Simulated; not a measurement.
The system is LiMnSe2.

```
Se Mn Li
1.0
     3.99342    0.00000    0.00000
    -1.99671    3.45840    0.00000
     0.00000    0.00000    6.57119
Se Mn Li
2 1 1
Direct
  0.66667 0.33333 0.49326
  0.33333 0.66667 0.99060
  0.33333 0.66667 0.34165
  0.00000 0.00000 0.82270
```

The cell comes from a database or a generator and needn't be the stable form of this composition.

```yaml
Program: an electronic-structure code
Task: relaxation of cell and atoms
Functional: RPBE
Potentials_or_basis: built-in PAW
Cutoff: "420 eV (not typed: the program's choice for these potentials)"
k_mesh: 8 × 8 × 4
Occupations: fermi-dirac, width 0.05 eV
Spin: collinear spin, ferromagnetic start
Starting_moments: "[0.0, 0.0, 4.0, 0.0] μB"
```

At the start: volume 22.69 Å³/atom.

How do energy, volume and symmetry change on relaxing?

It ends after 19 steps and the volume is 30.85 Å³/atom (+36.0 %); space group P3m1 (No. 156, to 0.05 Å); moment 4.00 μB per cell.

The path:
| step | energy change (eV) | largest force (eV/Å) | volume (Å³) |
| --- | --- | --- | --- |
| 1 | 0.0000 | 0.1225 | 90.75 |
| 2 | -0.0241 | 0.2016 | 96.25 |
| 3 | -0.0275 | 0.0520 | 97.05 |
| 4 | -0.0299 | 0.0422 | 98.03 |
| 5 | -0.0354 | 0.0625 | 100.63 |
| 6 | -0.0464 | 0.0713 | 104.11 |
| 7 | -0.0520 | 0.0886 | 107.93 |
| 8 | -0.0532 | 0.0040 | 107.32 |
| 9 | -0.0547 | 0.0197 | 108.33 |
| 10 | -0.0570 | 0.0649 | 112.99 |
| 11 | -0.0575 | 0.0100 | 112.65 |
| 12 | -0.0575 | 0.0049 | 113.15 |
| 13 | -0.0637 | 0.0052 | 113.15 |
| 14 | -0.0666 | 0.0345 | 116.44 |
| 15 | -0.0688 | 0.0698 | 121.48 |
| 16 | -0.0691 | 0.0031 | 122.25 |
| 17 | -0.0690 | 0.0076 | 123.81 |
| 18 | -0.0691 | 0.0006 | 123.39 |
| 19 | -0.0706 | 0.0006 | 123.39 |

Final structure:
```
Se Mn Li
1.0
     4.22681    0.00000    0.00000
    -2.11341    3.66053    0.00000
     0.00000    0.00000    7.97504
Se Mn Li
2 1 1
Direct
  0.66667 0.33333 0.38418
  0.33333 0.66667 0.99919
  0.33333 0.66667 0.29556
  0.00000 0.00000 0.96927
```

Caveat: the volume moved by over 15 %; the plane-wave basis is chosen anew once the cell has moved, so the energies of steps on either side of that aren't comparable; a cell with one magnetic atom can't hold antiferromagnetic order, which such compounds often take; the PAW data sets come from PBE, with cores solved anew for the run's functional, which leaves a small shift of forces and pressure.

Timing: the RPBE cell relaxation behind this (4 atoms in its input) took 4.6 min (wall time) on 2 threads of Arm Neoverse V2, with a peak memory of 0.55 GiB. The command was `dft run input.yaml --threads 2 --pin off --max-ram 5632MiB --backend cpu --events-out ev --progress --plain --runs-dir out`. The host was shared with other jobs. The program was a development build.
